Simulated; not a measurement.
# NaAsH2 (triplet): PBE, BLYP, r2SCAN, B97M-V, PBE0, B3LYP over vertical spin and charge gaps, def2-QZVPP

Aim: run NaAsH2 (triplet) with these functionals over vertical spin and charge gaps, and hold them against the top wave-function level at the same points.

The runs use an electronic-structure code, Gaussian basis; def2-QZVPP, all electrons in the functionals.

Plan: PBE, BLYP, r2SCAN, B97M-V, PBE0, B3LYP, at charge 0, triplet; charge 0, singlet; charge 0, quintet; charge 1, doublet; charge 1, quartet.

10 further runs of the same task are left out: 1 that didn't finish, 9 set aside as unsound or not needed.

### 1 What is computed

The geometry is a PBE0/def2-TZVP stationary point (not a proven minimum). No spin-orbit coupling is included. The filled d shell of As may be among the frozen orbitals whatever the setting's name suggests; the logs give the count.

4 atoms, charge 0, spin multiplicity 3.

Atoms are counted from 1 here; the program's logs count them from 0.

Bond lengths: As1–H3 1.532 Å, As1–H4 1.525 Å. Angles: H3–As1–H4 91.2°.

No dispersion term is added; B97M-V holds VV10 nonlocal correlation. B3LYP takes the VWN-RPA correlation.

The geometry shown and the zero of energy belong to the point charge 0, triplet. The yardstick, RCCSD(T), and other wave-function levels (R restricted, U unrestricted, valence and pair active spaces) come from earlier runs.

### 2 PBE, charge 0, triplet

in.yaml reads:

```yaml
crystal:
  periodic: [false, false, false]
  atoms:
    - {symbol: As, position_ang: [0.000187, 0.340258, 0.535054]}
    - {symbol: Na, position_ang: [0.000139, 0.305919, -3.281665]}
    - {symbol: H, position_ang: [-0.000420, 0.530336, 2.055219]}
    - {symbol: H, position_ang: [0.000093, -1.176513, 0.691392]}
basis:
  gaussian: {orbitals: "def2-QZVPP.json"}
magnetization: {spin_polarized: true, initial_magnetization: 2}
hamiltonian: {xc: {name: PBE}}
output: {orbitals: {seedname: orbitals}}
```

Run with:

```console
> dft run in.yaml --threads 1 --pin off --events-out ev --progress --plain --max-ram 2393MiB
```

Output, cut to the lines that bear on the results:

```text
Functional definition: PBE
  name "PBE"
  cite "Perdew, Burke & Ernzerhof, Phys. Rev. Lett. 77, 3865 (1996) doi:10.1103/PhysRevLett.77.3865"
  parent pbe
[...]
962 factors; their error is unknown
[...]
mean field -65277.81742483 eV, -2398.9155434685 hartree, gradient 3.8e-5 eV, S^2 2.003326; 0 other end points of the search recorded, 0 dependent functions left out
reference -65277.81749023 eV, -2398.9155458721 hartree; 24, 22 occupied and 183, 185 virtual orbitals, 962 factors
Total energy: -65277.81749023 eV, -2398.9155458721 hartree
```

It took 6 s on 1 thread of AMD EPYC 7B13, shared host; peak memory 0.27 GiB.

From the report: ⟨S²⟩ of the determinant 2.003 (pure triplet: 2.00).

### 3 PBE, charge 0, singlet

in.yaml: that of step 2 with these lines changed.

```diff
@@ -9,3 +9,3 @@
   gaussian: {orbitals: "def2-QZVPP.json"}
-magnetization: {spin_polarized: true, initial_magnetization: 2}
+magnetization: {spin_polarized: true, initial_magnetization: 0}
 hamiltonian: {xc: {name: PBE}}
```

Same command.

Output, cut to the lines that bear on the results:

```text
Functional definition: PBE
  name "PBE"
  cite "Perdew, Burke & Ernzerhof, Phys. Rev. Lett. 77, 3865 (1996) doi:10.1103/PhysRevLett.77.3865"
  parent pbe
[...]
962 factors; their error is unknown
[...]
mean field -65278.10908459 eV, -2398.9262617673 hartree, gradient 9.4e-6 eV, S^2 0.586828; 5 other end points of the search recorded, 0 dependent functions left out
reference -65278.10914375 eV, -2398.9262639414 hartree; 23, 23 occupied and 184, 184 virtual orbitals, 962 factors
Total energy: -65278.10914375 eV, -2398.9262639414 hartree
```

It took 20 s on 1 thread of AMD EPYC 7B13, shared host; peak memory 0.48 GiB.

From the report: ⟨S²⟩ of the determinant 0.587 (pure singlet: 0.00). The determinant is far from a pure spin state, so its energy mixes those of several spin states (harmless only where they are near-degenerate, as at dissociation).

From charge 0, triplet: -0.292 eV.

### 4 PBE, charge 0, quintet

in.yaml: that of step 3 with these lines changed.

```diff
@@ -9,3 +9,3 @@
   gaussian: {orbitals: "def2-QZVPP.json"}
-magnetization: {spin_polarized: true, initial_magnetization: 0}
+magnetization: {spin_polarized: true, initial_magnetization: 4}
 hamiltonian: {xc: {name: PBE}}
```

The command is unchanged.

Output, cut to the lines that bear on the results:

```text
Functional definition: PBE
  name "PBE"
  cite "Perdew, Burke & Ernzerhof, Phys. Rev. Lett. 77, 3865 (1996) doi:10.1103/PhysRevLett.77.3865"
  parent pbe
[...]
962 factors; their error is unknown
[...]
mean field -65271.92126463 eV, -2398.6988635778 hartree, gradient 2.3e-5 eV, S^2 6.002760; 5 other end points of the search recorded, 0 dependent functions left out
reference -65271.92133008 eV, -2398.6988659832 hartree; 25, 21 occupied and 182, 186 virtual orbitals, 962 factors
Total energy: -65271.92133008 eV, -2398.6988659832 hartree
```

Run time: 10 s. Hardware: 1 thread of AMD EPYC 7B13, shared host; peak memory 0.34 GiB.

From the report: ⟨S²⟩ of the determinant 6.003 (pure quintet: 6.00).

From charge 0, triplet: +5.896 eV.

### 5 PBE, charge 1, doublet

in.yaml: that of step 4 with these lines changed.

```diff
@@ -9,3 +9,4 @@
   gaussian: {orbitals: "def2-QZVPP.json"}
-magnetization: {spin_polarized: true, initial_magnetization: 4}
+total_charge: 1
+magnetization: {spin_polarized: true, initial_magnetization: 1}
 hamiltonian: {xc: {name: PBE}}
```

Same command.

Output, cut to the lines that bear on the results:

```text
Functional definition: PBE
  name "PBE"
  cite "Perdew, Burke & Ernzerhof, Phys. Rev. Lett. 77, 3865 (1996) doi:10.1103/PhysRevLett.77.3865"
  parent pbe
[...]
962 factors; their error is unknown
[...]
mean field -65272.66189811 eV, -2398.7260813563 hartree, gradient 5.9e-6 eV, S^2 0.753827; 0 other end points of the search recorded, 0 dependent functions left out
reference -65272.66194507 eV, -2398.7260830822 hartree; 23, 22 occupied and 184, 185 virtual orbitals, 962 factors
Total energy: -65272.66194507 eV, -2398.7260830822 hartree
```

It took 5.5 s on 1 thread of AMD EPYC 7B13, shared host; peak memory 0.27 GiB.

From the report: ⟨S²⟩ of the determinant 0.754 (pure doublet: 0.75).

From charge 0, triplet: +5.156 eV.

### 6 PBE, charge 1, quartet

in.yaml: that of step 5 with these lines changed.

```diff
@@ -10,3 +10,3 @@
 total_charge: 1
-magnetization: {spin_polarized: true, initial_magnetization: 1}
+magnetization: {spin_polarized: true, initial_magnetization: 3}
 hamiltonian: {xc: {name: PBE}}
```

Launched as before.

Output, cut to the lines that bear on the results:

```text
Functional definition: PBE
  name "PBE"
  cite "Perdew, Burke & Ernzerhof, Phys. Rev. Lett. 77, 3865 (1996) doi:10.1103/PhysRevLett.77.3865"
  parent pbe
[...]
962 factors; their error is unknown
[...]
mean field -65267.80308855 eV, -2398.5475233982 hartree, gradient 4.7e-5 eV, S^2 3.753030; 2 other end points of the search recorded, 0 dependent functions left out
reference -65267.80316309 eV, -2398.5475261376 hartree; 24, 21 occupied and 183, 186 virtual orbitals, 962 factors
Total energy: -65267.80316309 eV, -2398.5475261376 hartree
```

Run time: 7.5 s. Hardware: 1 thread of AMD EPYC 7B13, shared host; peak memory 0.29 GiB.

From the report: ⟨S²⟩ of the determinant 3.753 (pure quartet: 3.75).

From charge 0, triplet: +10.014 eV.

### 7 BLYP, charge 0, triplet

in.yaml: that of step 6 with these lines changed.

```diff
@@ -9,5 +9,3 @@
   gaussian: {orbitals: "def2-QZVPP.json"}
-total_charge: 1
-magnetization: {spin_polarized: true, initial_magnetization: 3}
-hamiltonian: {xc: {name: PBE}}
-output: {orbitals: {seedname: orbitals}}
+magnetization: {spin_polarized: true, initial_magnetization: 2}
+hamiltonian: {xc: {name: BLYP}}
```

The command is unchanged.

Output, cut to the lines that bear on the results:

```text
Functional definition: BLYP
  name "BLYP"
  cite "Becke, Phys. Rev. A 38, 3098 (1988) doi:10.1103/PhysRevA.38.3098"
  cite "Lee, Yang & Parr, Phys. Rev. B 37, 785 (1988) doi:10.1103/PhysRevB.37.785"
[...]
962 factors; their error is unknown
[...]
mean field -65291.56897593 eV, -2399.4209036504 hartree, gradient 4.3e-5 eV, S^2 2.002257; 0 other end points of the search recorded, 0 dependent functions left out
reference -65291.56932459 eV, -2399.4209164636 hartree; 24, 22 occupied and 183, 185 virtual orbitals, 962 factors
Total energy: -65291.56932459 eV, -2399.4209164636 hartree
```

Run time: 6.5 s. Hardware: 1 thread of AMD EPYC 7B13, shared host; peak memory 0.27 GiB.

From the report: ⟨S²⟩ of the determinant 2.002 (pure triplet: 2.00).

### 8 BLYP, charge 0, singlet

in.yaml: that of step 7 with these lines changed.

```diff
@@ -9,3 +9,3 @@
   gaussian: {orbitals: "def2-QZVPP.json"}
-magnetization: {spin_polarized: true, initial_magnetization: 2}
+magnetization: {spin_polarized: true, initial_magnetization: 0}
 hamiltonian: {xc: {name: BLYP}}
```

The command is unchanged.

Output, cut to the lines that bear on the results:

```text
Functional definition: BLYP
  name "BLYP"
  cite "Becke, Phys. Rev. A 38, 3098 (1988) doi:10.1103/PhysRevA.38.3098"
  cite "Lee, Yang & Parr, Phys. Rev. B 37, 785 (1988) doi:10.1103/PhysRevB.37.785"
[...]
962 factors; their error is unknown
[...]
mean field -65291.89409576 eV, -2399.4328515839 hartree, gradient 2.6e-5 eV, S^2 0.599819; 5 other end points of the search recorded, 0 dependent functions left out
reference -65291.89443691 eV, -2399.4328641210 hartree; 23, 23 occupied and 184, 184 virtual orbitals, 962 factors
Total energy: -65291.89443691 eV, -2399.4328641210 hartree
```

It took 23 s on 1 thread of AMD EPYC 7B13, shared host; peak memory 0.48 GiB.

From the report: ⟨S²⟩ of the determinant 0.600 (pure singlet: 0.00). The determinant is far from a pure spin state, so its energy mixes those of several spin states (harmless only where they are near-degenerate, as at dissociation).

From charge 0, triplet: -0.325 eV.

### 9 BLYP, charge 0, quintet

in.yaml: that of step 8 with these lines changed.

```diff
@@ -9,3 +9,3 @@
   gaussian: {orbitals: "def2-QZVPP.json"}
-magnetization: {spin_polarized: true, initial_magnetization: 0}
+magnetization: {spin_polarized: true, initial_magnetization: 4}
 hamiltonian: {xc: {name: BLYP}}
```

Same command.

Output, cut to the lines that bear on the results:

```text
Functional definition: BLYP
  name "BLYP"
  cite "Becke, Phys. Rev. A 38, 3098 (1988) doi:10.1103/PhysRevA.38.3098"
  cite "Lee, Yang & Parr, Phys. Rev. B 37, 785 (1988) doi:10.1103/PhysRevB.37.785"
[...]
962 factors; their error is unknown
[...]
mean field -65285.47802102 eV, -2399.1970651860 hartree, gradient 1.5e-5 eV, S^2 6.002378; 5 other end points of the search recorded, 0 dependent functions left out
reference -65285.47835847 eV, -2399.1970775873 hartree; 25, 21 occupied and 182, 186 virtual orbitals, 962 factors
Total energy: -65285.47835847 eV, -2399.1970775873 hartree
```

Wall time 12 s (1 thread of AMD EPYC 7B13, shared host); peak memory 0.34 GiB.

From the report: ⟨S²⟩ of the determinant 6.002 (pure quintet: 6.00).

From charge 0, triplet: +6.091 eV.

### 10 BLYP, charge 1, doublet

in.yaml: that of step 9 with these lines changed.

```diff
@@ -9,3 +9,4 @@
   gaussian: {orbitals: "def2-QZVPP.json"}
-magnetization: {spin_polarized: true, initial_magnetization: 4}
+total_charge: 1
+magnetization: {spin_polarized: true, initial_magnetization: 1}
 hamiltonian: {xc: {name: BLYP}}
```

Launched as before.

Output, cut to the lines that bear on the results:

```text
Functional definition: BLYP
  name "BLYP"
  cite "Becke, Phys. Rev. A 38, 3098 (1988) doi:10.1103/PhysRevA.38.3098"
  cite "Lee, Yang & Parr, Phys. Rev. B 37, 785 (1988) doi:10.1103/PhysRevB.37.785"
[...]
962 factors; their error is unknown
[...]
mean field -65286.44052204 eV, -2399.2324364463 hartree, gradient 7.5e-5 eV, S^2 0.752654; 0 other end points of the search recorded, 0 dependent functions left out
reference -65286.44084418 eV, -2399.2324482845 hartree; 23, 22 occupied and 184, 185 virtual orbitals, 962 factors
Total energy: -65286.44084418 eV, -2399.2324482845 hartree
```

It took 6 s on 1 thread of AMD EPYC 7B13, shared host; peak memory 0.27 GiB.

From the report: ⟨S²⟩ of the determinant 0.753 (pure doublet: 0.75).

From charge 0, triplet: +5.128 eV.

### 11 BLYP, charge 1, quartet

in.yaml: that of step 10 with these lines changed.

```diff
@@ -10,3 +10,3 @@
 total_charge: 1
-magnetization: {spin_polarized: true, initial_magnetization: 1}
+magnetization: {spin_polarized: true, initial_magnetization: 3}
 hamiltonian: {xc: {name: BLYP}}
```

Same command.

Output, cut to the lines that bear on the results:

```text
Functional definition: BLYP
  name "BLYP"
  cite "Becke, Phys. Rev. A 38, 3098 (1988) doi:10.1103/PhysRevA.38.3098"
  cite "Lee, Yang & Parr, Phys. Rev. B 37, 785 (1988) doi:10.1103/PhysRevB.37.785"
[...]
962 factors; their error is unknown
[...]
mean field -65281.48867627 eV, -2399.0504594707 hartree, gradient 4.0e-5 eV, S^2 3.752415; 2 other end points of the search recorded, 0 dependent functions left out
reference -65281.48906267 eV, -2399.0504736706 hartree; 24, 21 occupied and 183, 186 virtual orbitals, 962 factors
Total energy: -65281.48906267 eV, -2399.0504736706 hartree
```

It took 8 s on 1 thread of AMD EPYC 7B13, shared host; peak memory 0.33 GiB.

From the report: ⟨S²⟩ of the determinant 3.752 (pure quartet: 3.75).

From charge 0, triplet: +10.080 eV.

### 12 r2SCAN, charge 0, triplet

in.yaml: that of step 11 with these lines changed.

```diff
@@ -9,4 +9,3 @@
   gaussian: {orbitals: "def2-QZVPP.json"}
-total_charge: 1
-magnetization: {spin_polarized: true, initial_magnetization: 3}
-hamiltonian: {xc: {name: BLYP}}
+magnetization: {spin_polarized: true, initial_magnetization: 2}
+hamiltonian: {xc: {name: r2SCAN}}
```

Launched as before.

Output, cut to the lines that bear on the results:

```text
Functional definition: r2SCAN
  name "r2SCAN"
  cite "Furness, Kaplan, Ning, Perdew & Sun, J. Phys. Chem. Lett. 11, 8208 (2020) doi:10.1021/acs.jpclett.0c02405"
  cite "Furness, Kaplan, Ning, Perdew & Sun, J. Phys. Chem. Lett. 11, 9248 (2020) doi:10.1021/acs.jpclett.0c03077"
  parent r2scan
[...]
962 factors; their error is unknown
[...]
mean field -65289.05134626 eV, -2399.3283824664 hartree, gradient 5.5e-5 eV, S^2 2.006745; 0 other end points of the search recorded, 0 dependent functions left out
reference -65289.05138191 eV, -2399.3283837767 hartree; 24, 22 occupied and 183, 185 virtual orbitals, 962 factors
Total energy: -65289.05138191 eV, -2399.3283837767 hartree
```

Run time: 11 s. Hardware: 1 thread of AMD EPYC 7B13, shared host; peak memory 0.32 GiB.

From the report: ⟨S²⟩ of the determinant 2.007 (pure triplet: 2.00).

### 13 r2SCAN, charge 0, singlet

in.yaml: that of step 12 with these lines changed.

```diff
@@ -9,3 +9,3 @@
   gaussian: {orbitals: "def2-QZVPP.json"}
-magnetization: {spin_polarized: true, initial_magnetization: 2}
+magnetization: {spin_polarized: true, initial_magnetization: 0}
 hamiltonian: {xc: {name: r2SCAN}}
```

The command is unchanged.

Output, cut to the lines that bear on the results:

```text
Functional definition: r2SCAN
  name "r2SCAN"
  cite "Furness, Kaplan, Ning, Perdew & Sun, J. Phys. Chem. Lett. 11, 8208 (2020) doi:10.1021/acs.jpclett.0c02405"
  cite "Furness, Kaplan, Ning, Perdew & Sun, J. Phys. Chem. Lett. 11, 9248 (2020) doi:10.1021/acs.jpclett.0c03077"
  parent r2scan
[...]
962 factors; their error is unknown
[...]
mean field -65289.26612764 eV, -2399.3362755366 hartree, gradient 2.7e-5 eV, S^2 0.585621; 7 other end points of the search recorded, 0 dependent functions left out
reference -65289.26616439 eV, -2399.3362768872 hartree; 23, 23 occupied and 184, 184 virtual orbitals, 962 factors
Total energy: -65289.26616439 eV, -2399.3362768872 hartree
```

It took 41 s on 1 thread of AMD EPYC 7B13, shared host; peak memory 0.52 GiB.

From the report: ⟨S²⟩ of the determinant 0.586 (pure singlet: 0.00). The determinant is far from a pure spin state, so its energy mixes those of several spin states (harmless only where they are near-degenerate, as at dissociation).

From charge 0, triplet: -0.215 eV.

### 14 r2SCAN, charge 0, quintet

in.yaml: that of step 13 with these lines changed.

```diff
@@ -9,3 +9,3 @@
   gaussian: {orbitals: "def2-QZVPP.json"}
-magnetization: {spin_polarized: true, initial_magnetization: 0}
+magnetization: {spin_polarized: true, initial_magnetization: 4}
 hamiltonian: {xc: {name: r2SCAN}}
```

Launched as before.

Output, cut to the lines that bear on the results:

```text
Functional definition: r2SCAN
  name "r2SCAN"
  cite "Furness, Kaplan, Ning, Perdew & Sun, J. Phys. Chem. Lett. 11, 8208 (2020) doi:10.1021/acs.jpclett.0c02405"
  cite "Furness, Kaplan, Ning, Perdew & Sun, J. Phys. Chem. Lett. 11, 9248 (2020) doi:10.1021/acs.jpclett.0c03077"
  parent r2scan
[...]
962 factors; their error is unknown
[...]
mean field -65283.17633172 eV, -2399.1124796645 hartree, gradient 1.8e-5 eV, S^2 6.006399; 5 other end points of the search recorded, 0 dependent functions left out
reference -65283.17637661 eV, -2399.1124813143 hartree; 25, 21 occupied and 182, 186 virtual orbitals, 962 factors
Total energy: -65283.17637661 eV, -2399.1124813143 hartree
```

Run time: 21 s. Hardware: 1 thread of AMD EPYC 7B13, shared host; peak memory 0.4 GiB.

From the report: ⟨S²⟩ of the determinant 6.006 (pure quintet: 6.00).

From charge 0, triplet: +5.875 eV.

### 15 r2SCAN, charge 1, doublet

in.yaml: that of step 14 with these lines changed.

```diff
@@ -9,3 +9,4 @@
   gaussian: {orbitals: "def2-QZVPP.json"}
-magnetization: {spin_polarized: true, initial_magnetization: 4}
+total_charge: 1
+magnetization: {spin_polarized: true, initial_magnetization: 1}
 hamiltonian: {xc: {name: r2SCAN}}
```

Launched as before.

Output, cut to the lines that bear on the results:

```text
Functional definition: r2SCAN
  name "r2SCAN"
  cite "Furness, Kaplan, Ning, Perdew & Sun, J. Phys. Chem. Lett. 11, 8208 (2020) doi:10.1021/acs.jpclett.0c02405"
  cite "Furness, Kaplan, Ning, Perdew & Sun, J. Phys. Chem. Lett. 11, 9248 (2020) doi:10.1021/acs.jpclett.0c03077"
  parent r2scan
[...]
962 factors; their error is unknown
[...]
mean field -65284.09210283 eV, -2399.1461336319 hartree, gradient 5.6e-5 eV, S^2 0.757253; 0 other end points of the search recorded, 0 dependent functions left out
reference -65284.09212010 eV, -2399.1461342666 hartree; 23, 22 occupied and 184, 185 virtual orbitals, 962 factors
Total energy: -65284.09212010 eV, -2399.1461342666 hartree
```

Run time: 9.5 s. Hardware: 1 thread of AMD EPYC 7B13, shared host; peak memory 0.32 GiB.

From the report: ⟨S²⟩ of the determinant 0.757 (pure doublet: 0.75).

From charge 0, triplet: +4.959 eV.

### 16 r2SCAN, charge 1, quartet

in.yaml: that of step 15 with these lines changed.

```diff
@@ -10,3 +10,3 @@
 total_charge: 1
-magnetization: {spin_polarized: true, initial_magnetization: 1}
+magnetization: {spin_polarized: true, initial_magnetization: 3}
 hamiltonian: {xc: {name: r2SCAN}}
```

The command is unchanged.

Output, cut to the lines that bear on the results:

```text
Functional definition: r2SCAN
  name "r2SCAN"
  cite "Furness, Kaplan, Ning, Perdew & Sun, J. Phys. Chem. Lett. 11, 8208 (2020) doi:10.1021/acs.jpclett.0c02405"
  cite "Furness, Kaplan, Ning, Perdew & Sun, J. Phys. Chem. Lett. 11, 9248 (2020) doi:10.1021/acs.jpclett.0c03077"
  parent r2scan
[...]
962 factors; their error is unknown
[...]
mean field -65279.06670926 eV, -2398.9614538246 hartree, gradient 4.0e-5 eV, S^2 3.756722; 1 other end points of the search recorded, 0 dependent functions left out
reference -65279.06673800 eV, -2398.9614548809 hartree; 24, 21 occupied and 183, 186 virtual orbitals, 962 factors
Total energy: -65279.06673800 eV, -2398.9614548809 hartree
```

Wall time 13 s (1 thread of AMD EPYC 7B13, shared host); peak memory 0.32 GiB.

From the report: ⟨S²⟩ of the determinant 3.757 (pure quartet: 3.75).

From charge 0, triplet: +9.985 eV.

### 17 B97M-V, charge 0, triplet

in.yaml: that of step 16 with these lines changed.

```diff
@@ -9,4 +9,3 @@
   gaussian: {orbitals: "def2-QZVPP.json"}
-total_charge: 1
-magnetization: {spin_polarized: true, initial_magnetization: 3}
-hamiltonian: {xc: {name: r2SCAN}}
+magnetization: {spin_polarized: true, initial_magnetization: 2}
+hamiltonian: {xc: {name: B97M-V}}
```

Same command.

Output, cut to the lines that bear on the results:

```text
Functional definition: B97M-V
  name "B97M-V"
  cite "Mardirossian & Head-Gordon, J. Chem. Phys. 142, 074111 (2015) doi:10.1063/1.4907719"
  cite "Becke, J. Chem. Phys. 107, 8554 (1997) doi:10.1063/1.475007"
  cite "Vydrov & Van Voorhis, J. Chem. Phys. 133, 244103 (2010) doi:10.1063/1.3521275"
  # Of w^i u^j: cxij and so on, Table III.
[...]
  gx(w, u) = cx00 + cx01*u + cx02*u^2 + (cx10 + cx11*u)*w
[...]
  gos(w, u) = cos00 + cos01*u + cos03*u^3 + cos10*w + cos32*w^3*u^2
[...]
      + integral(e_c_pw_mod_opposite_spin*gos(b97_w_opposite, b97_u_opposite)) + vv10(b, c)
962 factors; their error is unknown
[...]
mean field -65277.80525029 eV, -2398.9150960626 hartree, gradient 3.1e-5 eV, S^2 2.005306; 0 other end points of the search recorded, 0 dependent functions left out
reference -65277.80534793 eV, -2398.9150996509 hartree; 24, 22 occupied and 183, 185 virtual orbitals, 962 factors
Total energy: -65277.80534793 eV, -2398.9150996509 hartree
```

It took 19 s on 1 thread of AMD EPYC 7B13, shared host; peak memory 0.47 GiB.

From the report: ⟨S²⟩ of the determinant 2.005 (pure triplet: 2.00).

[end of part 1 of 2]
